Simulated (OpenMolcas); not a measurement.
# Nb⁴⁺ among point charges: CASSCF and CASPT2 levels and susceptibility

Aim: the splitting of the states of Nb⁴⁺ in the field of 6 point charges, its lowest levels with spin-orbit coupling and its magnetic susceptibility.

Method: state-averaged CASSCF and CASPT2, spin-orbit coupling by RASSI with atomic mean-field integrals. Code: OpenMolcas 26.06.

## (1) What is computed

```
Species                           : Nb⁴⁺ (niobium, Z = 41, 37 electrons)
Basis                             : ANO-RCC-VDZP [6s5p3d1f], 43 functions
Scalar Hamiltonian                : DKH2, point nucleus
Inactive shells                   : 1s 2s 2p 3s 3p 3d 4s 4p
Active space                      : 1 electron in 5 orbitals (4d)
Some configurations of this space : 4d
Orbitals                          : optimised for each spin and parity, averaged over all roots
```

The outer shells:

4d
```
4d [↑ ][  ][  ][  ][  ]
```

The ion sits among 6 point charges of -1 e arranged as a trigonal prism (D3h), 2.24 Å from the ion, with a polar angle of 43.7° against the regular 49.1°.

Each step is its own input file, run in one work folder so that later steps find the files of earlier ones. Labels, J, g values, rates, χT and fits are worked out afterwards by a script from the matrices that RASSI stores.

## (2) Basis and integrals

Contents of a.inp:

```
&GATEWAY
Coord
1

Nb 0.0 0.0 0.0
Basis=ANO-RCC-VDZP
Group=NoSym
NoMove
AngMom=0.0 0.0 0.0
AMFI
XField
6 Angstrom 0
1.547548 0.000000 1.619473 -1.000000
-0.773774 1.340216 1.619473 -1.000000
-0.773774 -1.340216 1.619473 -1.000000
1.547548 0.000000 -1.619473 -1.000000
-0.773774 1.340216 -1.619473 -1.000000
-0.773774 -1.340216 -1.619473 -1.000000
&SEWARD
```

On the command line:

```bash
OMP_NUM_THREADS=1 MOLCAS_MEM=1689 MOLCAS_PROJECT=a pymolcas a.inp > a.log
```

Log:

```text
Basis set label: NB.ANO-RCC...6S5P3D1F.

      Electronic valence basis set:
      ------------------
      Associated Effective Charge  41.000000 au
      Associated Actual Charge     41.000000 au
      Nuclear Model: Point charge

      Shell  nPrim  nBasis  Cartesian Spherical Contaminant
         s      21       6        X
         p      18       5        X
         d      13       3                 X
         f       6       1                 X
                  Relativistic Douglas-Kroll-Hess integrals:
                    - DKH order of Hamiltonian: 2
                    - DKH order of Properties : 0
                  Atomic mean-field integrals
```

## (3) Reference wave functions, doublets, 5 roots

Contents of a.inp:

```
&RASSCF
FileOrb=start.orb
Symmetry=1
Spin=2
nActEl=1 0 0
Inactive=18
Ras2=5
CIRoot=5 5 1
SDav=5
CIMx=300
Iter=120 100
PrWF=0.3
OrbListing=Nothing
MaxOrb=0
>>> COPY $Project.JobIph JOB001
```

On the command line:

```bash
OMP_NUM_THREADS=1 MOLCAS_MEM=1689 MOLCAS_PROJECT=a pymolcas a.inp > a.log
```

start.orb holds the contracted functions of the basis, ordered by shell, or the orbitals of the step before.

Log:

```text
Wave function specifications:
      -----------------------------

      Number of closed shell electrons          36
      Number of electrons in active shells       1
      Max number of holes in RAS1 space          0
      Max nr of electrons in RAS3 space          0
      Number of inactive orbitals               18
      Number of active orbitals                  5
      Number of secondary orbitals              20
      Spin quantum number                      0.5
      State symmetry                             1
Orbital specifications:
      -----------------------

      Symmetry species                           1
                                                 a
      Frozen orbitals                            0
      Inactive orbitals                         18
      Active orbitals                            5
      RAS1 orbitals                              0
      RAS2 orbitals                              5
      RAS3 orbitals                              0
      Secondary orbitals                        20
      Deleted orbitals                           0
      Number of basis functions                 43
      Number of CSFs                             5
      Number of root(s) required                 5
      Iter CI   SX   CI       RASSCF       Energy    max ROT     max BLB   max BLB  Level Ln srch  Step   QN
          iter iter root      energy       change     param      element    value   shift minimum  type update
 Nr of preliminary CI iterations:   1
      Total energies have been shifted. Add                -3000.00 au
        1   1    7    0  -819.37273652    0.00E+00   2.75E-01*  18  31 1 -2.99E-01*  0.21   0.00    SX    NO
        2   1    6    0  -819.52325507   -1.51E-01*  3.14E-02   11  20 1 -3.62E-02*  0.25   0.00    SX    NO
        3   1    5    0  -819.52548353   -2.23E-03*  4.31E-03   18  28 1  5.15E-03*  0.25   0.00    SX    NO
        4   1    5    0  -819.52551934   -3.58E-05* -1.02E-03   16  29 1  1.03E-03*  0.25   0.00    SX    NO
        5   1    4    0  -819.52552046   -1.12E-06* -3.14E-04   18  28 1  2.28E-04*  0.25   1.25    QN   YES
        6   1    4    0  -819.52552052   -6.49E-08* -1.39E-05   17  19 1 -3.64E-05   0.25   1.04    QN   YES
        7   1    3    0  -819.52552052   -1.38E-09   4.28E-06   17  19 1 -1.03E-05   0.25   1.35    QN   YES
      Convergence after  7 iterations
        8   1    3    0  -819.52552052   -1.39E-10   4.28E-06   18  31 1  1.21E-06   0.25   1.35    QN   YES
      Natural orbitals and occupation numbers for root  1
      sym 1:   1.000000   0.000000   0.000000  -0.000000  -0.000000
      Natural orbitals and occupation numbers for root  2
      sym 1:  -0.000000   0.000000   0.000000  -0.000000   1.000000
      Natural orbitals and occupation numbers for root  3
      sym 1:  -0.000000   0.000000   1.000000   0.000000   0.000000
::    RASSCF root number  1 Total energy:  -3819.54484249
::    RASSCF root number  2 Total energy:  -3819.54484249
::    RASSCF root number  3 Total energy:  -3819.51728507
::    RASSCF root number  4 Total energy:  -3819.51031628
::    RASSCF root number  5 Total energy:  -3819.51031628
```

## (4) State interaction with spin-orbit coupling

Contents of a.inp:

```
&RASSI
NrOfJobIphs=1 5
1 2 3 4 5
IphNames
JOB001
EJob
SpinOrbit
DIPRint=1.0
SOCoupling=1000.0
Subsets=2
Property=9
'ANGMOM' 1 'ANGMOM' 2 'ANGMOM' 3 'MLTPL  1' 1 'MLTPL  1' 2 'MLTPL  1' 3
'AMFI' 1 'AMFI' 2 'AMFI' 3
SOProperty=3
'ANGMOM' 1 'ANGMOM' 2 'ANGMOM' 3
```

Log:

```text
SPIN-FREE ENERGIES:
  (Shifted by EMIN (a.u.) =      -3819.5448424894)

 SF State       Relative EMIN(au)   Rel lowest level(eV)    D:o, cm**(-1)      L_eff

     1             0.0000000000        0.0000000000              0.0000         2.0
     2             0.0000000005        0.0000000124              0.0001         2.0
     3             0.0275574202        0.7498756045           6048.1546         2.0
     4             0.0345262066        0.9395059447           7577.6265         2.0
     5             0.0345262082        0.9395059883           7577.6268         2.0
     Dipole printing threshold changed to   1.00000000E+00

++ Dipole transition strengths (spin-free states):
   -----------------------------------------------
     for osc. strength at least  1.00000000E+00

  ( Max oscillator strength is only    5.8827896307672777E-006 )
--
Eigenvalues of complex Hamiltonian:
   -----------------------------------
  (Shifted by EMIN (a.u.) =      -3819.5448424894)

 SO State       Relative EMIN(au)   Rel lowest level(eV)    D:o, cm**(-1)     J-value

     1            -0.0035316517        0.0000000000              0.0000         1.1
     2            -0.0035316517        0.0000000000              0.0000         1.1
     3             0.0032526876        0.1846112763           1488.9904         1.2
     4             0.0032526876        0.1846112763           1488.9904         1.2
     5             0.0253239559        0.7852010836           6333.0738         1.6
     6             0.0253239559        0.7852010836           6333.0738         1.6
     7             0.0350584588        1.0500904023           8469.5503         2.3
     8             0.0350584588        1.0500904023           8469.5503         2.3
     9             0.0365063849        1.0894904774           8787.3333         2.0
    10             0.0365063849        1.0894904774           8787.3333         2.0
Weights of the five most important spin-orbit-free states for each spin-orbit state.

 SO State  Total energy (au)           Spin-free states, spin, and weights
 -------------------------------------------------------------------------------------------------------
    1        -0.003532       1 0.5  0.4965    2 0.5  0.4965    4 0.5  0.0035    5 0.5  0.0035    3 0.5  0.0000
    2        -0.003532       1 0.5  0.4965    2 0.5  0.4965    4 0.5  0.0035    5 0.5  0.0035    3 0.5  0.0000
    3         0.003253       2 0.5  0.5000    1 0.5  0.5000    4 0.5  0.0000    3 0.5  0.0000    5 0.5  0.0000
    4         0.003253       2 0.5  0.5000    1 0.5  0.5000    4 0.5  0.0000    3 0.5  0.0000    5 0.5  0.0000
    5         0.025324       3 0.5  0.7706    4 0.5  0.1147    5 0.5  0.1147    2 0.5  0.0000    1 0.5  0.0000
    6         0.025324       3 0.5  0.7706    4 0.5  0.1147    5 0.5  0.1147    2 0.5  0.0000    1 0.5  0.0000
    7         0.035058       4 0.5  0.3853    5 0.5  0.3853    3 0.5  0.2294    2 0.5  0.0000    1 0.5  0.0000
    8         0.035058       4 0.5  0.3853    5 0.5  0.3853    3 0.5  0.2294    2 0.5  0.0000    1 0.5  0.0000
    9         0.036506       5 0.5  0.4965    4 0.5  0.4965    2 0.5  0.0035    1 0.5  0.0035    3 0.5  0.0000
   10         0.036506       5 0.5  0.4965    4 0.5  0.4965    2 0.5  0.0035    1 0.5  0.0035    3 0.5  0.0000
 -------------------------------------------------------------------------------------------------------
```

These steps took 1.8 s in all on 1 thread, shared host.

Spin-free states, with their symmetry labels:

```tsv
state	degeneracy	E (cm-1)	free-ion L (%)
2E	2	0	D (100)
2A1	1	6048	D (100)
2E	2	7578	D (100)
```

With spin-orbit coupling:

```tsv
E (cm-1)	Degeneracy	Label	2S+1	g
0.0	2	E3/2	2	0.00 0.00 2.01
1489	2	E1/2	2	0.00 0.00 6.00
6333	2	E1/2	2	0.51 0.51 1.54
8470	2	E1/2	2	0.46 2.51 2.51
8787	2	E3/2	2	0.00 0.00 3.99
```

Labels of spin-orbit levels are those of the rotation subgroup (D3 for D3h). Principal g values are given for doublets only; a zero marks a field direction without first-order Zeeman splitting.

Powder χT (cm³ K/mol): 0.13 at 2 K, 0.13 at 5 K, 0.13 at 10 K, 0.13 at 20 K, 0.14 at 50 K, 0.15 at 100 K, 0.16 at 150 K, 0.17 at 200 K, 0.18 at 250 K, 0.20 at 300 K.

Orbitals of the lowest block (energies include the constant potential of the surroundings):

```tsv
shell	space	energy (hartree)	mean occupation	⟨r²⟩ (bohr²)
1s	inactive	-701.5684	2.000	0.00172
2s	inactive	-101.1558	2.000	0.0292
2p	inactive	-90.1715	6.000	0.0231
3s	inactive	-18.3258	2.000	0.222
3p	inactive	-14.6255	6.000	0.228
3d	inactive	-8.5546	10.000	0.224
4s	inactive	-2.9189	2.000	1.50
4p	inactive	-1.8047	6.000	1.80
4d	RAS2		1.000	3.18
```

## (5) CASPT2: IPEA 0.25, imaginary shift 0.1 (closed shells correlated: 4s 4p)

Contents of a.inp:

```
>>> COPY JOB001 $Project.JobIph
&CASPT2
Multistate=5 1 2 3 4 5
NoMult
Frozen=14
IPEA=0.25
Imaginary=0.1
MaxIter=60
WThr=0.0 0.3 0.05
PrWF=0.5
NoMix
```

Log:

```text
Orbital specifications:
      -----------------------

      Symmetry species                           1
                                                 a
      Frozen orbitals                           14
      Inactive orbitals                          4
      Active orbitals                            5
      Secondary orbitals                        20
      Deleted orbitals                           0
      Number of basis functions                 43
Type of calculation                        SS-CASPT2
      Fock operator                              state-specific
      IPEA shift                                 0.25
      Real shift                                 0.00
      Imaginary shift                            0.10
      The input orbitals will be transformed to quasi-canonical
Reference energy:       -3819.5448424894
      E2 (Non-variational):      -0.1498128684
      Shift correction:          -0.0000861386
      E2 (Variational):          -0.1498990069
      Total energy:           -3819.6947414964
      Residual norm:              0.0000001086
      Reference weight:           0.96620
      Contributions to the CASPT2 correlation energy
      Active & Virtual Only:         -0.0000000000
      One Inactive Excited:          -0.0322158773
      Two Inactive Excited:          -0.1175969910
Reference energy:       -3819.5448424890
      E2 (Non-variational):      -0.1503885497
      Shift correction:          -0.0000875639
      E2 (Variational):          -0.1504761136
      Total energy:           -3819.6953186026
      Residual norm:              0.0000001111
      Reference weight:           0.96589
      Contributions to the CASPT2 correlation energy
      Active & Virtual Only:         -0.0000000000
      One Inactive Excited:          -0.0327782429
      Two Inactive Excited:          -0.1176103068
::    CASPT2 Root  1     Total energy:  -3819.69474150
::    CASPT2 Root  2     Total energy:  -3819.69531860
::    CASPT2 Root  3     Total energy:  -3819.66757567
::    CASPT2 Root  4     Total energy:  -3819.66022122
::    CASPT2 Root  5     Total energy:  -3819.66022087
```

This run: 0.67 s of run time, 1 thread, shared host.

SS-CASPT2: lowest energy less the reference's lowest, -0.1502 hartree; reference weights 0.966.

States without spin-orbit coupling:

```tsv
state	degeneracy	E (cm-1)	free-ion L (%)
2E	2	0	D (100)
2A1	1	6026	D (100)
2E	2	7640	D (100)
```

With spin-orbit coupling:

| E (cm-1) | Degeneracy | Label | 2S+1 | g |
| --- | --- | --- | --- | --- |
| 0 | 2 | E3/2 | 2 | 0.00 0.00 2.01 |
| 1490 | 2 | E1/2 | 2 | 0.00 0.00 6.00 |
| 6330 | 2 | E1/2 | 2 | 0.44 0.44 1.57 |
| 8510 | 2 | E1/2 | 2 | 0.43 2.44 2.44 |
| 8850 | 2 | E3/2 | 2 | 0.00 0.00 3.99 |

Powder χT (cm³ K/mol): 0.13 at 2 K, 0.13 at 5 K, 0.13 at 10 K, 0.13 at 20 K, 0.14 at 50 K, 0.15 at 100 K, 0.16 at 150 K, 0.17 at 200 K, 0.18 at 250 K, 0.20 at 300 K.

## (6) The methods side by side

A. CASSCF
B. SS-CASPT2, IPEA 0.25, imaginary shift 0.1 (closed shells correlated: 4s 4p)

```tsv
method	ground state	first state of that spin (cm-1)	first gap with spin-orbit (cm-1)	χT at 300 K
A	2E	2A1 6048	1489.0	0.20
B	2E	2A1 6026	1488.6	0.20
```

## (7) What came out

| quantity | value |
| --- | --- |
| method | SS-CASPT2, IPEA 0.25, imaginary shift 0.1 (closed shells correlated: 4s 4p) |
| spin-free ground state | 2E, 2-fold in its orbital part |
| first state of the same spin within the active space | 2A1 at 6030 cm⁻¹ |
| lowest level | 2-fold E3/2, g = 0.00, 0.00, 2.01 |
| next level | 1488.6 cm⁻¹ |
| χT at 300 K | 0.20 cm³ K/mol |
| effective moment at 300 K | 1.25 μB |

Cost by method:

```tsv
method	time of its own steps	time with the reference
A. CASSCF	1.8 s	1.8 s
B. SS-CASPT2, IPEA 0.25, imaginary shift 0.1, +4s 4p	0.67 s	2.5 s
```

Times are of one thread on a shared host.

**Reading.** The spin-free ground state (2E) comes to 100 % from free-ion D terms and keeps the highest spin of the shell. χT at 300 K is 0.20, against 0.38 cm³ K/mol for the spin alone, so orbital moment lowers it. CASPT2 does not keep the components of a term degenerate, and the means are used. The field of point charges can differ much from that of real complexes. This is an electrostatic model: the charges have no orbitals.
